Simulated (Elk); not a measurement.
**Hg: spectra and momentum densities in Elk**

Aim: an all-electron ground state, then a pass on a fine mesh and the responses that follow from it, each started from the saved state. Runs: reference run (Elk).

Computed with Elk 11.2.3 (patched build) (DFT LDA, all-electron APW+lo, scalar-relativistic unless said, unless a step's input says otherwise).

1 further run of the same task is left out (it didn't finish).

**1. The system as given**

It takes space group P2_1/m (No. 11, monoclinic). The conventional cell has a = 3.413 Å, b = 5.499 Å, c = 3.469 Å, α = 90.00°, β = 119.34°, γ = 90.00°. Hg (site symmetry m) has 12 Hg at 3.31 to 3.48 Å as nearest neighbours.

Structure file:

```cif
data_structure
_symmetry_space_group_name_H-M 'P 1'
_symmetry_Int_Tables_number 1
_cell_length_a 3.4133
_cell_length_b 5.4991
_cell_length_c 3.4691
_cell_angle_alpha 90.000
_cell_angle_beta 119.340
_cell_angle_gamma 90.000
_cell_volume 56.76
loop_
_atom_site_label
_atom_site_type_symbol
_atom_site_fract_x
_atom_site_fract_y
_atom_site_fract_z
_atom_site_occupancy
Hg1 Hg 0.65156 0.25000 0.80423 1
Hg2 Hg 0.34844 0.75000 0.19577 1
```

Cartesian axes are those of the input's lattice vectors. The structure goes back to a database entry.

**2. Reference run, ground state, Elk**

elk.in

```
tasks
  0

xctype
  3

rgkmax
  7.5

gmaxvr
  14.0

lmaxapw
  9

lmaxo
  7

lmaxi
  2

nrmtscf
  1.5

lradstp
  4

nempty
  5

epspot
  1e-06

epsengy
  0.0001

maxscl
  150

swidth
  0.002

sppath
  './'

avec
  6.45020790120 0.00000000000 0.00000000000
  0.00000000000 10.39184421910 0.00000000000
  -3.21226001550 0.00000000000 5.71476926650

atoms
  1
  'Hg.in'
  2
  0.651559690000 0.250000000000 0.804228160000   0.000 0.000 0.000
  0.348440310000 0.750000000000 0.195771840000   0.000 0.000 0.000

ngridk
  10 6 10
```

The species files are Elk's own, with muffin-tin radii of Hg 2.8 bohr.

The run is started by

```sh
> OMP_NUM_THREADS=1 elk
```

The terminal shows:

```text
┌─────────────────────────────────┐
│ Elk code version 11.2.3 started │
└─────────────────────────────────┘

┌──────────────────┐
│ Current task : 0 │
└──────────────────┘

Info(findsymcrys): atomic basis shift (lattice) :
  0.5000000000       0.000000000      0.5000000000
See GEOMETRY.OUT for new atomic positions

┌──────────────────┐
│ Elk code stopped │
└──────────────────┘
```

INFO.OUT:

```text
┌─────────────────────────┐
│ Elk code version 11.2.3 │
└─────────────────────────┘

All units are atomic (Hartree, Bohr, etc.)

┌─────────────────────────────────────────────────┐
│ Ground-state run starting from atomic densities │
└─────────────────────────────────────────────────┘

Lattice vectors :
   6.450207901       0.000000000       0.000000000
   0.000000000       10.39184422       0.000000000
  -3.212260016       0.000000000       5.714769267

Reciprocal lattice vectors :
  0.9741058588      -0.000000000      0.5475428937
   0.000000000      0.6046265874      -0.000000000
   0.000000000       0.000000000       1.099464390

Unit cell volume      :    383.0584448
Brillouin zone volume :   0.6475518731

Muffin-tin inner radius fraction :   0.1000000000E-01

Nuclei treated as point charges

Species : 1 (Hg)
 parameters loaded from : Hg.in
 name : mercury
 nuclear charge    :   -80.00000000
 electronic charge :    80.00000000
 atomic mass :    365653.2015
 muffin-tin radius :    2.800000000
 number of radial points in muffin-tin :   1049
 inner part over the whole radius :   0.9404605746E-02
 number on inner part of muffin-tin    :    757
 approximate nuclear radius :   0.1038385165E-03
 number of mesh points to nuclear radius :    411
 atomic positions (lattice), magnetic fields (Cartesian) :
  1 :   0.15155969  0.25000000  0.30422816    0.00000000  0.00000000  0.00000000
  2 :  -0.15155969 -0.25000000 -0.30422816    0.00000000  0.00000000  0.00000000

Total number of atoms per unit cell :    2
Total muffin-tin volume :    183.9046452
 ratio of muffin-tin to unit cell volume :   0.4800955250

Spin treatment :
 spin-unpolarised

Number of Bravais lattice symmetries :    4
Number of crystal symmetries         :    4
Crystal has inversion symmetry
Real symmetric eigensolver will be used

k-point grid :     10     6    10
k-point offset :    0.000000000       0.000000000       0.000000000
k-point set is reduced with full crystal symmetry group
Total number of k-points :      208

Muffin-tin radius times maximum |G+k| :    7.500000000
 using average radius
Maximum |G+k| for APW functions       :    2.678571429
Maximum (1/2)|G+k|²                   :    3.587372449
Maximum |G| for potential and density :    14.00000000
Constant for pseudocharge density :   10
 order of it for each species :   17
 order of it for pair densities of each species (exact exchange by exxq0 0: 18) :   11
Radial integration step length :    4

G-vector grid sizes :     30    48    30
Number of G-vectors :    17775

Maximum angular momentum used for
 APW functions            :    9
 outer part of muffin-tin :    7
 inner part of muffin-tin :    2

Total nuclear charge    :   -160.0000000
Total core charge       :    124.0000000
Total valence charge    :    36.00000000
Total excess charge     :    0.000000000
Total electronic charge :    160.0000000

Effective Wigner radius, rₛ :   0.8298867227

Number of empty states         :     10
Total number of valence states :     29
Total number of core states    :    124

Third-order local-orbitals added for an l without core states : T
Total number of local-orbitals :     34

Exchange-correlation functional :      3     0     0
 Perdew-Wang/Ceperley-Alder, Phys. Rev. B 45, 13244 (1992)
 gradient requirement :    0
 local density approximation (LDA)

Smearing type :    3
 Fermi-Dirac
Smearing width :   0.2000000000E-02
Effective electronic temperature (K) :    631.5500496

Mixing type :    3
 Broyden mixing, J. Phys. A: Math. Gen. 17, L317 (1984)

Kohn-Sham potential initialised from atomic data

┌──────────────────────────────┐
│ Self-consistent loop started │
└──────────────────────────────┘

┌─────────────────┐
│ Loop number : 1 │
└─────────────────┘

Energies :
 Fermi                       :    -0.68153723450175E-02
 sum of occupied eigenvalues :     -24244.771880916
 electron kinetic            :      45334.153397582
 core electron kinetic       :      44923.424609345
 Coulomb                     :     -83911.169992479
 Coulomb potential           :     -68614.504384383
 nuclear-nuclear             :     -3206.0421756111
 electron-nuclear            :     -92856.831505433
 Hartree                     :      12151.703688566
 Madelung                    :     -49603.917800287
 xc potential                :     -964.42089411429
 exchange                    :     -708.60652839302
 correlation                 :     -16.776417831221
 electron entropic           :    -0.13138682169336E-03
 total energy                :     -39302.399672508

Density of states at Fermi energy :    10.00681680
 (states/Hartree/unit cell)

Estimated indirect band gap :   0.2048965145E-03
 from k-point 31 to k-point 203
Estimated direct band gap   :   0.3039307839E-01
 at k-point 18

Charges :
 core                        :    124.0000000
 valence                     :    36.00000000
 interstitial                :    2.490109419
 muffin-tins (core leakage)
  species : 1 (Hg)
   atom 1                    :    78.75494529     (  0.7217631591E-04)
   atom 2                    :    78.75494529     (  0.7217631591E-04)
 total in muffin-tins        :    157.5098906
 total calculated charge     :    159.9998190
 total charge                :    160.0000000
 error                       :   0.1810223109E-03

[... loops left out ...]

┌──────────────────┐
│ Loop number : 16 │
└──────────────────┘

Energies :
 Fermi                       :     0.10522410060160
 sum of occupied eigenvalues :     -24232.375955472
 electron kinetic            :      45341.284790565
 core electron kinetic       :      44926.571412015
 Coulomb                     :     -83917.733187044
 Coulomb potential           :     -68610.235356400
 nuclear-nuclear             :     -3206.0421756111
 electron-nuclear            :     -92874.207061896
 Hartree                     :      12162.516050463
 Madelung                    :     -49612.615508844
 xc potential                :     -963.42538963640
 exchange                    :     -708.88386174987
 correlation                 :     -16.783169481441
 electron entropic           :    -0.11953360214212E-03
 total energy                :     -39302.115547244

Density of states at Fermi energy :    9.159192045
 (states/Hartree/unit cell)

Estimated indirect band gap :   0.1319723814E-02
 from k-point 111 to k-point 70
Estimated direct band gap   :   0.3320810626E-01
 at k-point 18

Charges :
 core                        :    124.0000000
 valence                     :    36.00000000
 interstitial                :    2.415158312
 muffin-tins (core leakage)
  species : 1 (Hg)
   atom 1                    :    78.79242084     (  0.6881055849E-04)
   atom 2                    :    78.79242084     (  0.6881055849E-04)
 total in muffin-tins        :    157.5848417
 total calculated charge     :    159.9998284
 total charge                :    160.0000000
 error                       :   0.1715723720E-03

┌──────────────────────────────┐
│ Self-consistent loop stopped │
└──────────────────────────────┘

Wrote STATE.OUT
```

Run time: 64 s. Hardware: 1 thread of Arm Neoverse V1, shared host; peak memory 0.09 GiB.

No gap on this mesh.

**3. Reference run, fine mesh, Elk**

elk.in: that of step 2 with these lines changed.

```diff
@@ -1,3 +1,4 @@
 tasks
-  0
+  1
+  120
 
@@ -28,3 +29,3 @@
 nempty
-  5
+  17
 
@@ -37,3 +38,3 @@
 maxscl
-  150
+  1
 
@@ -41,2 +42,8 @@
   0.002
+
+lorbcnd
+  .true.
+
+nxlo
+  3
 
@@ -58,2 +65,2 @@
 ngridk
-  10 6 10
+  16 8 16
```

The run is started by

```sh
> OMP_NUM_THREADS=1 elk
```

Standard output:

```text
┌─────────────────────────────────┐
│ Elk code version 11.2.3 started │
└─────────────────────────────────┘

┌──────────────────┐
│ Current task : 1 │
└──────────────────┘

Info(findsymcrys): atomic basis shift (lattice) :
  0.5000000000       0.000000000      0.5000000000
See GEOMETRY.OUT for new atomic positions

┌────────────────────┐
│ Current task : 120 │
└────────────────────┘

Info(writepmat):
 momentum matrix elements written to file PMAT.OUT

┌──────────────────┐
│ Elk code stopped │
└──────────────────┘
```

INFO.OUT:

```text
┌─────────────────────────┐
│ Elk code version 11.2.3 │
└─────────────────────────┘

All units are atomic (Hartree, Bohr, etc.)

┌──────────────────────────────────────────┐
│ Ground-state run resuming from STATE.OUT │
└──────────────────────────────────────────┘

Lattice vectors :
   6.450207901       0.000000000       0.000000000
   0.000000000       10.39184422       0.000000000
  -3.212260016       0.000000000       5.714769267

Reciprocal lattice vectors :
  0.9741058588      -0.000000000      0.5475428937
   0.000000000      0.6046265874      -0.000000000
   0.000000000       0.000000000       1.099464390

Unit cell volume      :    383.0584448
Brillouin zone volume :   0.6475518731

Muffin-tin inner radius fraction :   0.1000000000E-01

Nuclei treated as point charges

Species : 1 (Hg)
 parameters loaded from : Hg.in
 name : mercury
 nuclear charge    :   -80.00000000
 electronic charge :    80.00000000
 atomic mass :    365653.2015
 muffin-tin radius :    2.800000000
 number of radial points in muffin-tin :   1049
 inner part over the whole radius :   0.9404605746E-02
 number on inner part of muffin-tin    :    757
 approximate nuclear radius :   0.1038385165E-03
 number of mesh points to nuclear radius :    411
 atomic positions (lattice), magnetic fields (Cartesian) :
  1 :   0.15155969  0.25000000  0.30422816    0.00000000  0.00000000  0.00000000
  2 :  -0.15155969 -0.25000000 -0.30422816    0.00000000  0.00000000  0.00000000

Total number of atoms per unit cell :    2
Total muffin-tin volume :    183.9046452
 ratio of muffin-tin to unit cell volume :   0.4800955250

Spin treatment :
 spin-unpolarised

Number of Bravais lattice symmetries :    4
Number of crystal symmetries         :    4
Crystal has inversion symmetry
Real symmetric eigensolver will be used

k-point grid :     16     8    16
k-point offset :    0.000000000       0.000000000       0.000000000
k-point set is reduced with full crystal symmetry group
Total number of k-points :      650

Muffin-tin radius times maximum |G+k| :    7.500000000
 using average radius
Maximum |G+k| for APW functions       :    2.678571429
Maximum (1/2)|G+k|²                   :    3.587372449
Maximum |G| for potential and density :    14.00000000
Constant for pseudocharge density :   10
 order of it for each species :   17
 order of it for pair densities of each species (exact exchange by exxq0 0: 18) :   11
Radial integration step length :    4

G-vector grid sizes :     30    48    30
Number of G-vectors :    17775

Maximum angular momentum used for
 APW functions            :    9
 outer part of muffin-tin :    7
 inner part of muffin-tin :    2

Total nuclear charge    :   -160.0000000
Total core charge       :    124.0000000
Total valence charge    :    36.00000000
Total excess charge     :    0.000000000
Total electronic charge :    160.0000000

Effective Wigner radius, rₛ :   0.8298867227

Number of empty states         :     34
Total number of valence states :     53
Total number of core states    :    124

Conduction state local-orbitals added automatically
Third-order local-orbitals added for an l without core states : F
Total number of local-orbitals :    216

Exchange-correlation functional :      3     0     0
 Perdew-Wang/Ceperley-Alder, Phys. Rev. B 45, 13244 (1992)
 gradient requirement :    0
 local density approximation (LDA)

Smearing type :    3
 Fermi-Dirac
Smearing width :   0.2000000000E-02
Effective electronic temperature (K) :    631.5500496

Mixing type :    3
 Broyden mixing, J. Phys. A: Math. Gen. 17, L317 (1984)

Potential read in from STATE.OUT

┌──────────────────────────────┐
│ Self-consistent loop started │
└──────────────────────────────┘

┌─────────────────┐
│ Loop number : 1 │
└─────────────────┘

Reached self-consistent loops maximum

Energies :
 Fermi                       :     0.10581768307475
 sum of occupied eigenvalues :     -24232.376583425
 electron kinetic            :      45341.466846561
 core electron kinetic       :      44926.568673879
 Coulomb                     :     -83917.911511988
 Coulomb potential           :     -68610.062429621
 nuclear-nuclear             :     -3206.0421756111
 electron-nuclear            :     -92874.689211185
 Hartree                     :      12162.819874808
 Madelung                    :     -49612.880297177
 xc potential                :     -963.78100036450
 exchange                    :     -708.89138845582
 correlation                 :     -16.783355797062
 electron entropic           :    -0.82717900833916E-04
 total energy                :     -39302.119492397

Density of states at Fermi energy :    5.984372900
 (states/Hartree/unit cell)

Estimated indirect band gap :   0.3175962636E-03
 from k-point 36 to k-point 310
Estimated direct band gap   :   0.2608349691E-01
 at k-point 641

Charges :
 core                        :    124.0000000
 valence                     :    36.00000000
 interstitial                :    2.416483350
 muffin-tins (core leakage)
  species : 1 (Hg)
   atom 1                    :    78.79175833     (  0.6881056044E-04)
   atom 2                    :    78.79175833     (  0.6881056044E-04)
 total in muffin-tins        :    157.5835167
 total calculated charge     :    159.9998299
 total charge                :    160.0000000
 error                       :   0.1700890904E-03

┌──────────────────────────────┐
│ Self-consistent loop stopped │
└──────────────────────────────┘
```

It took 90 s on 1 thread of Arm Neoverse V1, shared host; peak memory 0.37 GiB.

No gap on this mesh.

**4. Reference run, optics, Elk**

elk.in: that of step 3 with these lines changed.

```diff
@@ -1,4 +1,3 @@
 tasks
-  1
-  120
+  121
 
@@ -38,6 +37,6 @@
 maxscl
-  1
+  150
 
 swidth
-  0.002
+  0.005
 
@@ -48,2 +47,5 @@
   3
+
+intraband
+  .true.
 
@@ -66 +68,10 @@
   16 8 16
+
+wplot
+  100 100 0
+  0.007350 0.742336
+
+optcomp
+  1 1
+  2 2
+  3 3
```

The run is started by

```sh
> OMP_NUM_THREADS=1 elk
```

The terminal shows:

```text
┌─────────────────────────────────┐
│ Elk code version 11.2.3 started │
└─────────────────────────────────┘

┌────────────────────┐
│ Current task : 121 │
└────────────────────┘

Info(findsymcrys): atomic basis shift (lattice) :
  0.5000000000       0.000000000      0.5000000000
See GEOMETRY.OUT for new atomic positions

Info(dielectric):
 dielectric tensor written to EPSILON_ij.OUT
 optical conductivity written to SIGMA_ij.OUT
 plasma frequency written to PLASMA_ij.OUT
 for components
  i = 1, j = 1
  i = 2, j = 2
  i = 3, j = 3

┌──────────────────┐
│ Elk code stopped │
└──────────────────┘
```

Run time: 17 s. Hardware: 1 thread of Arm Neoverse V1, shared host; peak memory 0.05 GiB.

Dielectric function (independent particles; smoothed further over energy, so single values depart from the program's file; independent particles, no excitons); n, R and the loss function are for light polarised along x:

```tsv
E (eV)	Re εxx	Im εxx	Re εyy	Im εyy	Re εzz	Im εzz	n	R	loss
1.0	25.09	15.14	31.56	22.95	27.60	15.64	5.22	0.488	0.018
1.8	13.99	29.79	7.36	33.46	14.67	30.71	4.84	0.556	0.028
2.6	-5.64	22.08	-6.46	19.64	-6.50	23.38	2.93	0.605	0.043
3.4	-7.73	10.35	-7.56	12.14	-8.23	10.34	1.61	0.624	0.062
4.2	-4.73	5.37	-5.67	4.06	-4.81	4.77	1.10	0.575	0.105
5.0	-2.78	2.92	-2.73	2.45	-2.76	2.93	0.79	0.522	0.180
5.8	-1.22	2.32	-1.00	2.31	-1.13	2.33	0.84	0.367	0.338
6.6	-0.50	2.25	-0.57	2.25	-0.52	2.25	0.95	0.270	0.424
7.4	-0.29	2.17	-0.46	1.94	-0.33	2.16	0.98	0.241	0.452
8.2	-0.19	1.78	-0.08	1.54	-0.18	1.73	0.89	0.219	0.555
9.0	0.02	1.53	0.20	1.51	0.04	1.52	0.88	0.180	0.652
9.8	0.24	1.31	0.27	1.32	0.24	1.33	0.89	0.137	0.738
10.6	0.39	1.17	0.52	1.17	0.39	1.17	0.90	0.106	0.767
11.4	0.62	1.11	0.65	1.25	0.59	1.10	0.97	0.078	0.686
12.2	0.62	1.12	0.59	1.21	0.63	1.11	0.98	0.078	0.682
13.0	0.74	1.01	0.64	1.08	0.74	0.98	1.00	0.061	0.647
13.8	0.82	1.01	0.68	1.00	0.84	1.02	1.03	0.055	0.599
14.6	0.84	1.05	0.73	0.94	0.83	1.08	1.04	0.058	0.582
15.4	0.78	1.08	0.75	0.91	0.75	1.06	1.03	0.063	0.610
16.2	0.68	0.83	0.79	0.75	0.68	0.82	0.94	0.050	0.719
17.0	0.96	0.76	1.02	0.69	0.93	0.74	1.05	0.031	0.509
17.8	1.05	0.92	1.14	0.95	1.05	0.88	1.10	0.040	0.474
18.6	0.82	1.05	0.88	1.03	0.88	1.03	1.04	0.058	0.594
19.4	0.75	0.78	0.84	0.82	0.77	0.79	0.96	0.042	0.670
```

**5. Reference run, nesting, Elk**

elk.in: that of step 4 with these lines changed.

```diff
@@ -1,3 +1,4 @@
 tasks
-  121
+  105
+  10
 
@@ -48,5 +49,2 @@
 
-intraband
-  .true.
-
 sppath
@@ -70,8 +68,3 @@
 wplot
-  100 100 0
-  0.007350 0.742336
-
-optcomp
-  1 1
-  2 2
-  3 3
+  120 100 1
+  -0.3 0.3
```

The run is started by

```sh
> OMP_NUM_THREADS=1 elk
```

Standard output:

```text
┌─────────────────────────────────┐
│ Elk code version 11.2.3 started │
└─────────────────────────────────┘

┌────────────────────┐
│ Current task : 105 │
└────────────────────┘

Info(findsymcrys): atomic basis shift (lattice) :
  0.5000000000       0.000000000      0.5000000000
See GEOMETRY.OUT for new atomic positions

Info(nesting):
 Nesting function N(q) written to NEST3D.OUT for plotting

 Total integrated nesting per unit volume written to NESTING.OUT

┌───────────────────┐
│ Current task : 10 │
└───────────────────┘

Info(writedos):
 Total density of states written to TDOS.OUT

 Partial density of states written to PDOS_Sss_Aaaaa.OUT
 for all species and atoms

 Spin-quantisation axis :    0.000000000       0.000000000       1.000000000

 Eigenvalues of a random matrix symmetrised with the site
 symmetries in the Yₗₘ basis written to ELMIREP.OUT for all
 species and atoms. Degenerate eigenvalues correspond to
 irreducible representations of each site symmetry group

 Interstitial density of states written to IDOS.OUT

 Fermi energy is at zero in plots

 DOS units are states/Hartree/unit cell

┌──────────────────┐
│ Elk code stopped │
└──────────────────┘
```

Wall time 27 s (1 thread of Arm Neoverse V1, shared host); peak memory 0.09 GiB.

Nesting function over its mean along lines of the zone:

```tsv
line	values
Γ–Z	6.21 3.10 1.68 0.42 0.27
Z–D	0.27 0.32 0.89 1.58 1.77 1.43 1.17 0.83 0.64
D–B	0.64 0.99 1.40 1.76 2.54
B–Γ	2.54 2.32 1.86 1.41 1.30 1.47 2.37 4.30 6.21
Γ–A	6.21 3.74 1.57 1.21 1.71 1.63 1.48 1.65 1.73
A–E	1.73 1.10 0.64 0.47 0.20
E–Z	0.20 0.30 0.51 0.80 1.01 0.91 0.87 0.44 0.27
Z–C2	0.27 0.43 0.86 0.91 1.01 0.81 0.53 0.32 0.21
C2–Y2	0.21 0.49 0.63 1.07 1.69
Y2–Γ	1.69 1.63 1.46 1.61 1.68 1.20 1.60 3.77 6.21
```

(Part 1 of 2 ends here.)
